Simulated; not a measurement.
# CH₃Cl₂ISi: single points with varied inputs

How do the results and run time of CH₃Cl₂ISi respond when the settings are drawn wide?

Program: an electronic-structure code, Gaussian basis. Level of theory: the settings change from run to run. These are calculated values, not measurements.

## Step 1: The relaxed structure

The geometry comes from an earlier relaxation with PBE0-D4 in a triple-zeta def2 set; it is a stationary point, not always the lowest conformer. I takes a core potential in def2 sets; no spin-orbit term is included.

SMILES `C[Si](Cl)(Cl)I`, 8 atoms, charge 0, spin multiplicity 1.

Atoms are counted from 1 here; the program's logs count them from 0.

Bond lengths: C1–Si2 1.845 Å, C1–H6 1.092 Å, C1–H7 1.092 Å, C1–H8 1.092 Å, Si2–Cl3 2.042 Å, Si2–Cl4 2.043 Å, Si2–I5 2.430 Å. Angles: Si2–C1–H6 109.6°, Si2–C1–H7 109.9°, Si2–C1–H8 110.0°, H6–C1–H7 109.1°, H6–C1–H8 109.1°, H7–C1–H8 109.0°, C1–Si2–Cl3 110.2°, C1–Si2–Cl4 110.1°, C1–Si2–I5 110.9°, Cl3–Si2–Cl4 108.0°, Cl3–Si2–I5 108.8°, Cl4–Si2–I5 108.8°.

Coordinates:

```mol
CH3Cl2ISi
  3D, bonds by distance, orders not assigned

  8  7  0  0  0  0  0  0  0  0999 V2000
   -0.7181   -0.3052    0.7143 C   0  0
    0.5471    0.1433   -0.5515 Si  0  0
    2.2869   -0.8658   -0.1959 Cl  0  0
   -0.1108   -0.3693   -2.4159 Cl  0  0
    1.0037    2.5294   -0.5108 I   0  0
   -0.9082   -1.3803    0.6777 H   0  0
   -1.6488    0.2296    0.5161 H   0  0
   -0.3597   -0.0388    1.7102 H   0  0
  1  2  8  0
  2  3  8  0
  2  4  8  0
  2  5  8  0
  1  6  8  0
  1  7  8  0
  1  8  8  0
M  END
```

## Step 2: rPW86-PBE/def2-TZVP

This run has atoms shaken by 0.15 Å, a grid of angular degree 11, relativity set to none.

Contents of in.yaml:

```yaml
crystal:
  periodic: [false, false, false]
  atoms:
    - {symbol: C, position_ang: [-0.752078, -0.228224, 0.943989]}
    - {symbol: Si, position_ang: [0.627567, 0.015880, -0.739045]}
    - {symbol: Cl, position_ang: [2.063814, -1.173182, 0.129541]}
    - {symbol: Cl, position_ang: [0.056913, -0.455078, -2.258260]}
    - {symbol: I, position_ang: [1.145175, 2.530883, -0.420151]}
    - {symbol: H, position_ang: [-0.554833, -1.362301, 0.661794]}
    - {symbol: H, position_ang: [-1.847412, 0.310641, 0.195094]}
    - {symbol: H, position_ang: [-0.260501, 0.034573, 1.736437]}
basis:
  gaussian: {orbitals: def2-TZVP, final_grid: {core_spheres: 5, valence_spheres: 4, degree: 11}}
hamiltonian: {xc: {name: rPW86-PBE}, pseudopotentials: {relativity: none}}
output: {forces: true}
```

Launch:

```sh
$ dft run in.yaml --threads 4 --pin off --events-out ev --progress --plain --max-ram 10444MiB
```

Log:

```text
Functional definition: rPW86-PBE
  name "rPW86-PBE"
  cite "Murray, Lee & Langreth, J. Chem. Theory Comput. 5, 2754 (2009) doi:10.1021/ct900365q"
  cite "Perdew, Burke & Ernzerhof, Phys. Rev. Lett. 77, 3865 (1996) doi:10.1103/PhysRevLett.77.3865"
  parent pbe
  exchange = rpw86_x
  correlation = pbe_c
1443 factors; their error is unknown
mean field evaluation 1: about -42135.9380 eV, gradient 7.1e1 eV
mean field evaluation 2: about -42095.5289 eV, gradient 1.1e2 eV
mean field evaluation 4: about -42148.0878 eV, gradient 1.4e1 eV
mean field evaluation 8: about -42148.5158 eV, gradient 1.9e-1 eV
mean field evaluation 16: about -42148.4496 eV, gradient 1.3e-2 eV
mean field -42148.44961898 eV, -1548.9269542524 hartree, gradient 2.9e-5 eV, S^2 0.000000; 0 other end points of the search recorded, 0 dependent functions left out
the calculation of the forces begins
reference -42148.44972532 eV, -1548.9269581603 hartree; 41, 41 occupied and 169, 169 virtual orbitals, 1443 factors
Total energy: -42148.44972532 eV, -1548.9269581603 hartree
Atom 0 at    -0.752078    -0.228224     0.943989 Å, force    -3.219408    -2.686341   -11.408319 eV/Å
Atom 1 at     0.627567     0.015880    -0.739045 Å, force     3.199196     5.303284    16.342129 eV/Å
Atom 2 at     2.063814    -1.173182     0.129541 Å, force     1.034397    -0.265489    -0.338423 eV/Å
Atom 3 at     0.056913    -0.455078    -2.258260 Å, force    -4.905400    -4.153203   -13.526048 eV/Å
Atom 4 at     1.145175     2.530883    -0.420151 Å, force     0.258736    -0.511876    -0.447046 eV/Å
Atom 5 at    -0.554833    -1.362301     0.661794 Å, force    -1.478566     1.734830     1.214513 eV/Å
Atom 6 at    -1.847412     0.310641     0.195094 Å, force     3.075272    -1.660093     3.276292 eV/Å
Atom 7 at    -0.260501     0.034573     1.736437 Å, force     2.035774     2.238888     4.886904 eV/Å
Dipole moment:    -0.237174    -0.284462    -0.372717 e Å
```

Wall time 1.1 s (4 threads of INTEL XEON PLATINUM 8581C at 2.30GHz, shared host).

Largest force 17.476 eV/Å, dipole 2.52 D.

## Step 3: wPBEh/def2-SVPD

Options: atoms shaken by 0.15 Å.

Contents of in.yaml:

```yaml
crystal:
  periodic: [false, false, false]
  atoms:
    - {symbol: C, position_ang: [-0.866888, -0.402730, 0.730239]}
    - {symbol: Si, position_ang: [0.938099, 0.016621, -0.713982]}
    - {symbol: Cl, position_ang: [2.166509, -0.828330, -0.360968]}
    - {symbol: Cl, position_ang: [0.044868, -0.178381, -2.390681]}
    - {symbol: I, position_ang: [0.978018, 2.268230, -0.271788]}
    - {symbol: H, position_ang: [-0.982107, -1.317842, 0.908512]}
    - {symbol: H, position_ang: [-1.609052, 0.309801, 0.523168]}
    - {symbol: H, position_ang: [-0.133109, 0.077255, 1.774323]}
basis:
  gaussian: {orbitals: def2-SVPD}
hamiltonian: {xc: {name: wPBEh}}
output: {forces: true}
```

Same command.

Log, shortened:

```text
Functional definition: wPBEh
  name "wPBEh"
  cite "Heyd, Scuseria & Ernzerhof, J. Chem. Phys. 118, 8207 (2003) doi:10.1063/1.1564060"
  cite "Krukau, Vydrov, Izmaylov & Scuseria, J. Chem. Phys. 125, 224106 (2006) doi:10.1063/1.2404663"
  cite "Heyd & Scuseria, J. Chem. Phys. 120, 7274 (2004) doi:10.1063/1.1668634"
  cite "Ernzerhof & Perdew, J. Chem. Phys. 109, 3313 (1998) doi:10.1063/1.476928"
  cite "Perdew, Burke & Ernzerhof, Phys. Rev. Lett. 77, 3865 (1996) doi:10.1103/PhysRevLett.77.3865"
  parent pbe
[...]
1602 factors; integrals over basis functions are off by at most 1.1e-3 eV
144 factors; integrals over basis functions are off by at most 5.8e-6 eV
[...]
mean field -42082.82703630 eV, -1546.5153688194 hartree, gradient 1.5e-5 eV, S^2 0.000000; 0 other end points of the search recorded, 0 dependent functions left out
[...]
reference -42082.82710080 eV, -1546.5153711895 hartree; 41, 41 occupied and 116, 116 virtual orbitals, 1602 factors
Total energy: -42082.82710080 eV, -1546.5153711895 hartree
Atom 0 at    -0.866888    -0.402730     0.730239 Å, force     8.197119     9.175670     0.474174 eV/Å
Atom 1 at     0.938099     0.016621    -0.713982 Å, force   -30.134114    16.996913    -2.554944 eV/Å
Atom 2 at     2.166509    -0.828330    -0.360968 Å, force    28.619780   -19.560560     7.814470 eV/Å
Atom 3 at     0.044868    -0.178381    -2.390681 Å, force    -1.542815    -0.709862    -4.315295 eV/Å
Atom 4 at     0.978018     2.268230    -0.271788 Å, force     0.536872     3.016264     0.421686 eV/Å
Atom 5 at    -0.982107    -1.317842     0.908512 Å, force    -1.716985    -8.210494     1.380839 eV/Å
Atom 6 at    -1.609052     0.309801     0.523168 Å, force    -1.418664     0.729815    -0.330660 eV/Å
Atom 7 at    -0.133109     0.077255     1.774323 Å, force    -2.541193    -1.437746    -2.890270 eV/Å
Dipole moment:     0.391650    -0.313221     0.002863 e Å
```

Run time: 2.4 s. Hardware: 4 threads of INTEL XEON PLATINUM 8581C at 2.30GHz, shared host; peak memory 0.54 GiB.

Largest force 35.536 eV/Å, dipole 2.41 D.

## Step 4: PBE-QIDH/STO-3G

Options: atoms shaken by 0.03 Å.

Contents of in.yaml:

```yaml
crystal:
  periodic: [false, false, false]
  atoms:
    - {symbol: C, position_ang: [-0.731964, -0.311988, 0.702411]}
    - {symbol: Si, position_ang: [0.526268, 0.126704, -0.590770]}
    - {symbol: Cl, position_ang: [2.288425, -0.887961, -0.191075]}
    - {symbol: Cl, position_ang: [-0.085398, -0.352315, -2.409150]}
    - {symbol: I, position_ang: [0.991103, 2.525965, -0.528467]}
    - {symbol: H, position_ang: [-0.840007, -1.391085, 0.698564]}
    - {symbol: H, position_ang: [-1.621274, 0.328116, 0.527549]}
    - {symbol: H, position_ang: [-0.353042, 0.007429, 1.719786]}
basis:
  gaussian: {orbitals: STO-3G}
hamiltonian: {xc: {name: PBE-QIDH}}
output: {forces: true}
```

The command is unchanged.

Log, shortened:

```text
Functional definition: PBE-QIDH
  name "PBE-QIDH"
  cite "Brémond, Sancho-García, Pérez-Jiménez & Adamo, J. Chem. Phys. 141, 031101 (2014) doi:10.1063/1.4890314"
  cite "Perdew, Burke & Ernzerhof, Phys. Rev. Lett. 77, 3865 (1996) doi:10.1103/PhysRevLett.77.3865"
[...]
693 factors; integrals over basis functions are off by at most 2.6e-5 eV
[...]
mean field -220072.75244825 eV, -8087.5244818038 hartree, gradient 9.4e-6 eV, S^2 0.000000; 0 other end points of the search recorded, 0 dependent functions left out
34 core orbitals not correlated: weight in the atoms' cores, before any rotation towards them, 0.999 or more for the frozen orbitals, at most 0.000 for the correlated occupied ones
reference -220072.75245524 eV, -8087.5244820609 hartree; 21, 21 occupied and 7, 7 virtual orbitals, 693 factors
second order -3.20842609 eV of doubles, -0.00000000 eV of singles
[...]
Total energy: -220073.82193061 eV, -8087.5637845556 hartree
Atom 0 at    -0.731964    -0.311988     0.702411 Å, force     0.857853     1.755960     1.355586 eV/Å
Atom 1 at     0.526268     0.126704    -0.590770 Å, force     0.986708     1.557319     2.739723 eV/Å
Atom 2 at     2.288425    -0.887961    -0.191075 Å, force     0.390330    -0.366811     0.073737 eV/Å
Atom 3 at    -0.085398    -0.352315    -2.409150 Å, force    -1.055819    -0.962469    -2.874858 eV/Å
Atom 4 at     0.991103     2.525965    -0.528467 Å, force     0.008272     0.059517     0.033479 eV/Å
Atom 5 at    -0.840007    -1.391085     0.698564 Å, force    -0.951081    -0.187321     0.068840 eV/Å
Atom 6 at    -1.621274     0.328116     0.527549 Å, force     0.045108    -1.254277    -0.021771 eV/Å
Atom 7 at    -0.353042     0.007429     1.719786 Å, force    -0.281371    -0.601918    -1.374736 eV/Å
Dipole moment:    -0.454965    -0.047153     0.376515 e Å
```

Wall time 1.2 s (4 threads of INTEL XEON PLATINUM 8581C at 2.30GHz, shared host).

Largest force 3.302 eV/Å, dipole 2.85 D.

## Step 5: BLYP/x2c-TZVPPall

Set apart from the defaults: unrestricted orbitals.

Contents of in.yaml:

```yaml
crystal:
  periodic: [false, false, false]
  atoms:
    - {symbol: C, position_ang: [-0.718139, -0.305228, 0.714271]}
    - {symbol: Si, position_ang: [0.547132, 0.143342, -0.551483]}
    - {symbol: Cl, position_ang: [2.286929, -0.865825, -0.195867]}
    - {symbol: Cl, position_ang: [-0.110802, -0.369306, -2.415932]}
    - {symbol: I, position_ang: [1.003696, 2.529360, -0.510830]}
    - {symbol: H, position_ang: [-0.908233, -1.380331, 0.677736]}
    - {symbol: H, position_ang: [-1.648829, 0.229587, 0.516067]}
    - {symbol: H, position_ang: [-0.359654, -0.038800, 1.710238]}
basis:
  gaussian: {orbitals: x2c-TZVPPall}
magnetization: {spin_polarized: true, initial_magnetization: 0}
hamiltonian: {xc: {name: BLYP}}
```

Launched as before.

Log:

```text
Functional definition: BLYP
  name "BLYP"
  cite "Becke, Phys. Rev. A 38, 3098 (1988) doi:10.1103/PhysRevA.38.3098"
  cite "Lee, Yang & Parr, Phys. Rev. B 37, 785 (1988) doi:10.1103/PhysRevB.37.785"
  parameter beta = 0.0042
  parameter a = 0.04918
  parameter b = 0.132
  parameter c = 0.2533
  parameter d = 0.349
  exchange = b88_x(beta = beta)
  correlation = lyp_c(a = a, b = b, c = c, d = d)
1744 factors; their error is unknown
mean field evaluation 1: about -227735.3854 eV, gradient 4.7e1 eV
mean field evaluation 2: about -227716.9123 eV, gradient 6.7e1 eV
mean field evaluation 4: about -227744.9917 eV, gradient 9.4e0 eV
mean field evaluation 8: about -227745.3580 eV, gradient 1.7e-1 eV
mean field evaluation 16: about -227745.3298 eV, gradient 3.7e-4 eV
mean field -227745.32977544 eV, -8369.4864979184 hartree, gradient 3.5e-5 eV, S^2 0.000000; 0 other end points of the search recorded, 0 dependent functions left out
reference -227745.33014845 eV, -8369.4865116264 hartree; 55, 55 occupied and 204, 204 virtual orbitals, 1744 factors
Total energy: -227745.33014845 eV, -8369.4865116264 hartree
Relativity: scalar
```

It took 2.8 s on 4 threads of INTEL XEON PLATINUM 8581C at 2.30GHz, shared host; peak memory 0.52 GiB.

⟨S²⟩ 0.000.

(Continued in part 2 of 2.)

Hardware used for the timed runs behind this: 4 threads of Intel Xeon Platinum 8581C. The machines were shared with other jobs. The program was a development build.
